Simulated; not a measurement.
# HgF2: a trial structure relaxed, part 2 of 2

Where does HgF2 go from the start given, structure listed in a database for this formula (Fm-3m, No. 225)?

DFT PBE, scalar-relativistic, plane waves, PAW. The steps go on from the part before.

### Step 4. The relaxation

input.yaml

```yaml
crystal:
  lattice:
    - [0.0, 2.8187175805, 2.8187175805]
    - [2.8187175805, 0.0, 2.8187175805]
    - [2.8187175805, 2.8187175805, 0.0]
  atoms:
    - { symbol: Hg, position: [0.0, 0.0, 0.0] }
    - { symbol: F, position: [0.75, 0.75, 0.75] }
    - { symbol: F, position: [0.25, 0.25, 0.25] }
basis:
  ecutwfc: 420
kpoints:
  mp_grid: { grid: [8, 8, 8] }
hamiltonian:
  xc: pbe
scf:
  occupations: { method: gaussian, width: 0.02 }
output:
  forces: true
  stress: true
  eigenvalues: true
relax:
  adjacent_minimum: "off"
  f_tol: 0.01
  max_steps: 80
  cell: { stress_tol: 0.05 }
```

The run is started by

```bash
$ dft run input.yaml --threads 1 --pin off --max-ram 2560MiB --backend cpu --events-out ev --progress --plain --runs-dir out
```

Log:

```text
Warning: RAYON_NUM_THREADS=1 ignored (pool sized by the plan → 1); use --threads N
Engine: dft, aarch64-unknown-linux-gnu
Pseudopotentials: kind: paw
Pseudopotential: Hg, paw, valence charge 20, recommended cutoff 420 eV (normal), Hg.paw
Pseudopotential: F, paw, valence charge 7, recommended cutoff 420 eV (normal), F.paw
Functional definition: PBE
  parameter kappa = 0.804
  parameter beta = 0.06672455060314922
  exchange = pbe_x(kappa = kappa, mu = beta*pi^2/3)
  correlation = pbe_c(beta = beta)
Crystal: 3 atoms, lattice volume = 44.790 Å³
Basis set: ecut = 420 eV, 893 PW (Γ), exchange–correlation on 54×54×54 points (8 copies of the dense FFT grid, shifted against one another)
Bands: 21, of which v1, the nominal top of the filled ones, is band 17 counted from 1 (16 counted from 0)
Symmetry: 48 space group operations
Space group: Fm-3m (ITA 225), of the structure as read, at distance tolerance 3.6e-5 Å
k-points: 29 of 512
Non-local potential: Hg, projectors of the file, l = 0: 3, l = 1: 2, l = 2: 2, l = 3: 1
Non-local potential: F, projectors of the file, l = 0: 2, l = 1: 2, l = 2: 1
PAW form: soft (Blöchl's): semilocal exchange-correlation on the pseudo side does not see the compensation charge
PAW one-centre angular grid: Hg, 590 points (default); XC on 64 Gauss nodes
PAW one-centre angular grid: F, 110 points (default); XC on 64 Gauss nodes
Initial density: superposition of atomic densities (neutral atoms: chi_scale 0, normalization atom), corrected by the library's trained network
Initial wavefunctions: pseudopotential atomic-orbital guess
Functional: x = pbe(κ = 0.804, μ = 0.2195149727645171), c = pbe(β = 0.06672455060314922)
SCF iter   1: F=—  HF=-15428.811198 eV  |F-HF|=—  |Δ(HF+E_count)|=         —  Δρ=5.68e-4  dr2=3.48e-5  ethr=1.77e-3  ⟨swp⟩=5.2  Hψ=2573  notcnv=0
preconditioner: auto → none  [insulator: Δε(μ)=0.932 eV  Ē_g=14.624 eV  σ=0.020 eV  W_gap=1.00  n_scr=14 (ndim 8)  ℏωp=28.3 eV  f_vac=0.152  D(μ)=0.00/eV (n_scr^D=0)  ε∞_Penn≈4.7]
SCF iter   2: F=—  HF=-15428.812745 eV  |F-HF|=—  |Δ(HF+E_count)|=   1.55e-3  Δρ=2.69e-4  dr2=5.40e-6  ethr=1.02e-7  ⟨swp⟩=3.0  Hψ=1674  notcnv=0
SCF iter   3: F=—  HF=-15428.812868 eV  |F-HF|=—  |Δ(HF+E_count)|=   1.23e-4  Δρ=9.68e-5  dr2=2.24e-6  ethr=1.59e-8  ⟨swp⟩=2.0  Hψ=989  notcnv=0
SCF iter   4: F=—  HF=-15428.812873 eV  |F-HF|=—  |Δ(HF+E_count)|=   4.94e-6  Δρ=9.69e-5  dr2=2.59e-6  ethr=6.60e-9  ⟨swp⟩=2.0  Hψ=986  notcnv=0
iter 5 did not close the SCF: its close was put off for the readings that it lacked (scf_convergence_deferred on its scf_iter line)
SCF iter   5: F=-15428.812873 eV  HF=-15428.812873 eV  |F-HF|=2.74e-8  |Δ(HF+E_count)|=   3.56e-7  Δρ=7.94e-6  dr2=6.24e-9  ethr=6.60e-9  ⟨swp⟩=2.1  Hψ=921  notcnv=0
SCF iter   6: F=-15428.812873 eV  HF=-15428.812873 eV  |F-HF|=4.38e-10  |Δ(HF+E_count)|=   3.09e-8  Δρ=9.19e-7  dr2=9.02e-11  ethr=1.84e-11  ⟨swp⟩=1.9  Hψ=1939  notcnv=0
SCF 1 converged in 6 iterations: F = -15428.812873 eV  dr2 = 9.02e-11
relax step   1: F+E_penalty+E_count = -15428.81287298 eV  Δ(F+E_penalty+E_count) = +0.000e0 eV  max|allowed force component| = 3.855e-18 eV/Å  Δτ_max = 0.0000 Å  P = +0.313 GPa  Ω = 44.790 Å³  (6 SCF iters, dr2 threshold 1.00e-7 eV, accepted)
Crystal: 3 atoms, lattice volume = 44.985 Å³
Initial density: handed on by an earlier stage of this run
Initial wavefunctions: those handed on with the density
iter 1 solved again at ethr=6.25e-7 eV; its pass at ethr=3.10e-3 eV (dr2=2.12e-4 eV) is discarded
SCF iter   1: F=—  HF=-15428.812502 eV  |F-HF|=—  |Δ(HF+E_count)|=         —  Δρ=4.85e-4  dr2=1.59e-4  ethr=6.25e-7  ⟨swp⟩=2.1  Hψ=2949  notcnv=0
preconditioner: auto → none  [insulator: Δε(μ)=0.935 eV  Ē_g=14.594 eV  σ=0.020 eV  W_gap=1.00  n_scr=14 (ndim 8)  ℏωp=28.2 eV  f_vac=0.154  D(μ)=0.00/eV (n_scr^D=0)  ε∞_Penn≈4.7]
SCF iter   2: F=—  HF=-15428.812342 eV  |F-HF|=—  |Δ(HF+E_count)|=   1.59e-4  Δρ=4.86e-4  dr2=5.74e-5  ethr=4.67e-7  ⟨swp⟩=2.0  Hψ=914  notcnv=0
SCF iter   3: F=—  HF=-15428.812328 eV  |F-HF|=—  |Δ(HF+E_count)|=   1.42e-5  Δρ=1.21e-4  dr2=3.98e-6  ethr=1.69e-7  ⟨swp⟩=2.0  Hψ=968  notcnv=0
SCF iter   4: F=—  HF=-15428.812327 eV  |F-HF|=—  |Δ(HF+E_count)|=   1.25e-6  Δρ=3.68e-5  dr2=2.92e-7  ethr=1.17e-8  ⟨swp⟩=1.4  Hψ=814  notcnv=0
SCF iter   5: F=-15428.812327 eV  HF=-15428.812327 eV  |F-HF|=4.87e-9  |Δ(HF+E_count)|=   3.84e-8  Δρ=5.79e-6  dr2=6.17e-9  ethr=7.19e-10  ⟨swp⟩=5.0  Hψ=2383  notcnv=0
SCF 2 converged in 5 iterations: F = -15428.812327 eV  dr2 = 6.17e-9
relax step   2: F+E_penalty+E_count = -15428.81232687 eV  Δ(F+E_penalty+E_count) = +5.461e-4 eV  max|allowed force component| = 6.052e-17 eV/Å  Δτ_max = 0.0000 Å  P = -0.092 GPa  Ω = 44.985 Å³  energy of the carried Pulay correction = -6.788e-4 eV  (5 SCF iters, dr2 threshold 2.44e-7 eV, accepted)
Crystal: 3 atoms, lattice volume = 44.940 Å³
iter 1 solved again at ethr=3.21e-8 eV; its pass at ethr=3.10e-3 eV (dr2=1.09e-5 eV) is discarded
SCF iter   1: F=—  HF=-15428.812616 eV  |F-HF|=—  |Δ(HF+E_count)|=         —  Δρ=1.07e-4  dr2=7.96e-6  ethr=3.21e-8  ⟨swp⟩=2.3  Hψ=2900  notcnv=0
preconditioner: auto → none  [insulator: Δε(μ)=0.933 eV  Ē_g=14.602 eV  σ=0.020 eV  W_gap=1.00  n_scr=14 (ndim 8)  ℏωp=28.2 eV  f_vac=0.154  D(μ)=0.00/eV (n_scr^D=0)  ε∞_Penn≈4.7]
SCF iter   2: F=—  HF=-15428.812496 eV  |F-HF|=—  |Δ(HF+E_count)|=   1.20e-4  Δρ=1.03e-4  dr2=2.49e-6  ethr=2.34e-8  ⟨swp⟩=2.0  Hψ=927  notcnv=0
SCF iter   3: F=—  HF=-15428.812495 eV  |F-HF|=—  |Δ(HF+E_count)|=   6.29e-7  Δρ=2.58e-5  dr2=2.02e-7  ethr=7.33e-9  ⟨swp⟩=2.0  Hψ=966  notcnv=0
SCF iter   4: F=-15428.812495 eV  HF=-15428.812495 eV  |F-HF|=7.72e-9  |Δ(HF+E_count)|=   7.24e-8  Δρ=8.70e-6  dr2=1.63e-8  ethr=6.28e-11  ⟨swp⟩=2.2  Hψ=2202  notcnv=0
SCF 3 converged in 4 iterations: F = -15428.812495 eV  dr2 = 1.63e-8
relax step   3: F+E_penalty+E_count = -15428.81249491 eV  Δ(F+E_penalty+E_count) = -1.680e-4 eV  max|allowed force component| = 4.896e-17 eV/Å  Δτ_max = 0.0000 Å  P = -0.001 GPa  Ω = 44.940 Å³  energy of the carried Pulay correction = -5.237e-4 eV  (4 SCF iters, dr2 threshold 2.14e-8 eV, accepted)
Initial wavefunctions: pseudopotential atomic-orbital guess (no wavefunctions were taken with the density)
iter 1 solved again at ethr=5.50e-8 eV; its pass at ethr=3.10e-3 eV (dr2=1.87e-5 eV) is discarded
SCF iter   1: F=—  HF=-15428.812807 eV  |F-HF|=—  |Δ(HF+E_count)|=         —  Δρ=2.16e-4  dr2=6.39e-7  ethr=5.50e-8  ⟨swp⟩=3.0  Hψ=4294  notcnv=0
preconditioner: auto → none  [insulator: Δε(μ)=0.933 eV  Ē_g=14.601 eV  σ=0.020 eV  W_gap=1.00  n_scr=14 (ndim 8)  ℏωp=28.2 eV  f_vac=0.154  D(μ)=0.00/eV (n_scr^D=0)  ε∞_Penn≈4.7]
SCF iter   2: F=—  HF=-15428.813019 eV  |F-HF|=—  |Δ(HF+E_count)|=   2.12e-4  Δρ=1.07e-4  dr2=2.32e-7  ethr=1.88e-9  ⟨swp⟩=2.6  Hψ=1066  notcnv=0
SCF iter   3: F=—  HF=-15428.813136 eV  |F-HF|=—  |Δ(HF+E_count)|=   1.17e-4  Δρ=4.94e-5  dr2=8.68e-8  ethr=6.83e-10  ⟨swp⟩=2.0  Hψ=905  notcnv=0
SCF iter   4: F=—  HF=-15428.813172 eV  |F-HF|=—  |Δ(HF+E_count)|=   3.60e-5  Δρ=3.58e-6  dr2=4.56e-10  ethr=2.55e-10  ⟨swp⟩=2.0  Hψ=946  notcnv=0
SCF iter   5: F=—  HF=-15428.813172 eV  |F-HF|=—  |Δ(HF+E_count)|=   1.67e-7  Δρ=6.90e-7  dr2=3.93e-11  ethr=1.34e-12  ⟨swp⟩=2.1  Hψ=1039  notcnv=0
SCF iter   6: F=-15428.813172 eV  HF=-15428.813172 eV  |F-HF|=2.91e-11  |Δ(HF+E_count)|=   5.08e-9  Δρ=8.77e-8  dr2=2.07e-12  ethr=1.00e-12  ⟨swp⟩=5.2  Hψ=2521  notcnv=0
SCF 4 converged in 6 iterations: F = -15428.813172 eV  dr2 = 2.07e-12
relax step   4: F+E_penalty+E_count = -15428.81317208 eV  Δ(F+E_penalty+E_count) = -6.772e-4 eV  max|allowed force component| = 6.361e-17 eV/Å  Δτ_max = 0.0000 Å  P = +0.024 GPa  Ω = 44.940 Å³  stress off target by 2.40e-2 GPa  SCF on the basis re-selected at this cell (its energy is not comparable with the rows above)  (6 SCF iters)
basis re-selected at this cell: Δ(F+E_penalty+E_count) = -6.772e-4 eV, ΔP = +0.025 GPa vs the last step (what re-selecting the basis moved, of the pressure what is left beyond the Pulay correction that the steps carried, after the strain that the cell walked since its last selection, with what the two solves' SCF thresholds leave and, on support functions, any second-order correction that the steps lacked; it is no measure of the basis error at this ecutwfc). This SCF's stress stands 2.40e-2 GPa from its target on what of the cell is left free (relax.cell.stress_tol is 5.00e-2 GPa) and its largest allowed force component is 6.36e-17 eV/Å (relax.f_tol is 1.00e-2 eV/Å): within both
SCF converged after 6 iterations
Free energy (F): -15428.813172 eV
Harris-Foulkes:  -15428.813172 eV  (|F-HF|=2.91e-11)
Internal energy: -15428.813172 eV  (E = F + TS)
E sigma→0 (E₀):  -15428.813172 eV
Fermi energy:    6.444110 eV
--- Per-component energies (eV) ---
  E_band       = -511.873809
  E_kinetic    = 1011.192053
  E_local      = -3927.369762  (includes V_loc(G=0)·N_el)
  E_nonlocal   = 224.383195
  E_hartree    = 1606.757878
  E_xc         = -376.438711
  E_vxc        = -462.076348  (∫ρ·V_xc dr)
  E_paw        = -10345.385228  (= ΣΔE_a)
  E_vpaw       = -571.523380  (= ΣTr[D̂ρ^β])
  E_aug_tail   = 0.004747  (compensation charges beyond the density's cutoff)
  E_ewald      = -3621.957343
  E_smearing   = -0.000000  (= −TS)
  E_closure    = -0.000000  (closes the sum)
  Σ components = -15428.813172   (vs F -15428.813172, Δ=0.00e0)
--- Forces (eV/Å), atoms counted from 1 ---
  atom   1  Hg     0.00000000     0.00000000     0.00000000
  atom   2  F      0.00000000     0.00000000     0.00000000
  atom   3  F     -0.00000000    -0.00000000    -0.00000000
  max |Σ_I F_I| component: 1.39e-17 eV/Å
--- Stress (GPa, compression-positive) ---
        0.024009      -0.000000      -0.000000
       -0.000000       0.024009      -0.000000
       -0.000000      -0.000000       0.024009
  P = ⅓ Tr σ = 0.0240 GPa (0.240 kbar)
--- Band table (eV; the first three rows and the last of 29) ---
  k-point 0: bands = ["-105.1790", "-53.7112", "-53.7112", "-53.7112", "-14.6979", "-13.9118", "1.2149", "1.2149", "1.2149", "2.7998", "2.7998", "4.7841", "4.7841", "4.7841", "5.9771", "5.9771", "5.9771", "6.9106", "17.7251", "17.7251", "17.7251"]
  k-point 1: bands = ["-105.1790", "-53.7115", "-53.7113", "-53.7113", "-14.6605", "-13.9420", "1.2787", "1.2787", "1.3813", "2.7665", "2.7665", "4.2651", "4.7462", "4.7462", "5.7842", "5.9428", "5.9428", "7.5745", "16.8234", "17.9090", "17.9090"]
  k-point 2: bands = ["-105.1790", "-53.7120", "-53.7114", "-53.7114", "-14.5599", "-14.0241", "1.4303", "1.4303", "1.8481", "2.7297", "2.7297", "3.5076", "4.5748", "4.5748", "5.1950", "5.8992", "5.8992", "8.7973", "15.5582", "18.3718", "18.3718"]
  k-point 28: bands = ["-105.1790", "-53.7123", "-53.7123", "-53.7119", "-14.2607", "-14.2607", "1.7904", "1.8330", "2.3781", "2.4946", "2.4946", "3.1289", "3.9809", "4.6384", "4.6384", "5.0868", "5.9321", "11.0308", "16.4523", "16.4523", "16.8525"]
--- Relaxed structure (3 steps of the walk, 3 accepted, 1 SCFs on fresh bases) ---
  F+E_penalty+E_count = -15428.81317208 eV   max|allowed force component| = 6.361e-17 eV/Å   (the final SCF, on the basis selected at the relaxed cell)
  cell:  # Å, volume = 44.9403 Å³
    - [5.09537203289559e-34, 2.821858128682301, 2.821858128682301]
    - [2.821858128682301, 1.7196880611022615e-34, 2.821858128682301]
    - [2.821858128682301, 2.821858128682301, 3.2482996709709386e-34]
  atoms:
    - { symbol: Hg, position: [4.905033206963707e-35, -6.085325357127888e-35, -3.208733935873477e-35] }
    - { symbol: F, position: [0.7500000000000001, 0.7500000000000001, 0.7500000000000001] }
    - { symbol: F, position: [0.25, 0.25, 0.25] }
```

Wall time 5.9 s (1 thread of Arm Neoverse V2, shared host); peak memory 0.31 GiB.

Relaxation path:

```
step  E - E(step 1) (eV/cell)  largest force component (eV/Å)  pressure (GPa)  volume (Å³)
   1                   0.0000                          0.0000            0.31        44.79
   2                   0.0005                          0.0000           -0.09        44.98
   3                   0.0004                          0.0000            0.00        44.94
   4                  -0.0003                          0.0000            0.02        44.94
```

Step 1 is the start. Step 4 repeats the geometry before it on a plane-wave basis chosen anew for that cell, so its energy need not be comparable with the rows above.

Lengths and angles in the start's conventional setting:

|  | before | after | change |
| --- | --- | --- | --- |
| a (Å) | 5.637 | 5.644 | +0.1 % |
| b (Å) | 5.637 | 5.644 | +0.1 % |
| c (Å) | 5.637 | 5.644 | +0.1 % |
| volume (Å³/atom) | 14.93 | 14.98 | +0.3 % |
| shortest distance (Å) | 2.441 | 2.444 | +0.1 % |
| space group (0.01 Å) | Fm-3m | Fm-3m | same |

The run keeps the 48 symmetry operations of the start, so it could not have lowered the symmetry.

### Step 5. Changed: mp_grid.grid [6, 6, 6]

input.yaml

```yaml
crystal:
  lattice:
    - [0.0, 2.8218581287, 2.8218581287]
    - [2.8218581287, 0.0, 2.8218581287]
    - [2.8218581287, 2.8218581287, 0.0]
  atoms:
    - { symbol: Hg, position: [0.0, 0.0, 0.0] }
    - { symbol: F, position: [0.75, 0.75, 0.75] }
    - { symbol: F, position: [0.25, 0.25, 0.25] }
basis:
  ecutwfc: 420
kpoints:
  mp_grid: { grid: [6, 6, 6] }
hamiltonian:
  xc: pbe
scf:
  occupations: { method: gaussian, width: 0.02 }
output:
  forces: true
  eigenvalues: true
  stress: true
```

The run is started by

```bash
$ dft run input.yaml --threads 1 --pin off --max-ram 2560MiB --backend cpu --events-out ev --progress --plain --runs-dir out
```

Log (excerpt; [...] marks lines left out):

```text
Warning: RAYON_NUM_THREADS=1 ignored (pool sized by the plan → 1); use --threads N
[...]
Pseudopotentials: kind: paw
Pseudopotential: Hg, paw, valence charge 20, recommended cutoff 420 eV (normal), Hg.paw
Pseudopotential: F, paw, valence charge 7, recommended cutoff 420 eV (normal), F.paw
Functional definition: PBE
[...]
Crystal: 3 atoms, lattice volume = 44.940 Å³
Basis set: ecut = 420 eV, 893 PW (Γ), exchange–correlation on 54×54×54 points (8 copies of the dense FFT grid, shifted against one another)
Bands: 21, of which v1, the nominal top of the filled ones, is band 17 counted from 1 (16 counted from 0)
Symmetry: 48 space group operations
Space group: Fm-3m (ITA 225), of the structure as read, at distance tolerance 3.6e-5 Å
k-points: 16 of 216
[...]
SCF iter   1: F=—  HF=-15428.810910 eV  |F-HF|=—  |Δ(HF+E_count)|=         —  Δρ=5.78e-4  dr2=3.90e-5  ethr=1.77e-3  ⟨swp⟩=5.1  Hψ=1419  notcnv=0
[...]
SCF iter   6: F=-15428.812607 eV  HF=-15428.812607 eV  |F-HF|=6.80e-10  |Δ(HF+E_count)|=   3.03e-8  Δρ=1.25e-6  dr2=1.97e-10  ethr=1.12e-10  ⟨swp⟩=2.0  Hψ=1162  notcnv=0
[...]
SCF converged after 6 iterations
Free energy (F): -15428.812607 eV
[...]
E sigma→0 (E₀):  -15428.812607 eV
Fermi energy:    6.444167 eV
[...]
--- Forces (eV/Å), atoms counted from 1 ---
  atom   1  Hg    -0.00000000     0.00000000     0.00000000
  atom   2  F     -0.00000000     0.00000000    -0.00000000
  atom   3  F     -0.00000000    -0.00000000    -0.00000000
[...]
--- Stress (GPa, compression-positive) ---
        0.021906       0.000000       0.000000
       -0.000000       0.021906       0.000000
        0.000000       0.000000       0.021906
  P = ⅓ Tr σ = 0.0219 GPa (0.219 kbar)
--- Band table (eV; the first three rows and the last of 16) ---
  k-point 0: bands = ["-105.1791", "-53.7113", "-53.7113", "-53.7113", "-14.6977", "-13.9115", "1.2149", "1.2149", "1.2149", "2.7996", "2.7996", "4.7844", "4.7844", "4.7844", "5.9772", "5.9772", "5.9772", "6.9106", "17.7251", "17.7251", "17.7251"]
[...]
```

It took 0.96 s on 1 thread of Arm Neoverse V2, shared host; peak memory 0.27 GiB.

```csv
run,ending,energy change,pressure (GPa),gap (eV),force (eV/Å),cycles,time
step 4,converged,0,0.0,0.93,0.00,-,5.9 s
variant,converged,+0.2 meV/atom,0.0,0.93,0.00,6,0.96 s
```

Changing the k-point mesh leaves the energy as it was (+0.2 meV/atom).

### Step 6. Results

This closing draws on all 2 parts. Changes of volume or cell count from the first structure of part 1.

Formation energies count from the elements, computed with the same settings in runs not shown here.

| quantity | value |
| --- | --- |
| cell (conventional) | a = 5.644 Å, b = 5.644 Å, c = 5.644 Å, α = 90.00°, β = 90.00°, γ = 90.00° |
| space group | Fm-3m (No. 225) |
| volume | 14.98 Å³/atom |
| gap on the mesh | 0.93 eV |
| formation energy from the elements | -1.395 eV/atom |

In words: The space group stayed Fm-3m, and from the first guess the volume went from 14.30 to 14.98 Å³/atom. With -1.39 eV/atom it lies under the elements, which doesn't yet make it stable against other compounds of them. Spin-orbit coupling is left out, which matters for the bands of Hg.

The gaps are Kohn-Sham values of a semilocal functional, not quasiparticle or optical gaps. Such gaps usually fall short of the measured ones; spin-orbit coupling, left out here, narrows gaps with Hg, so the two errors partly cancel.
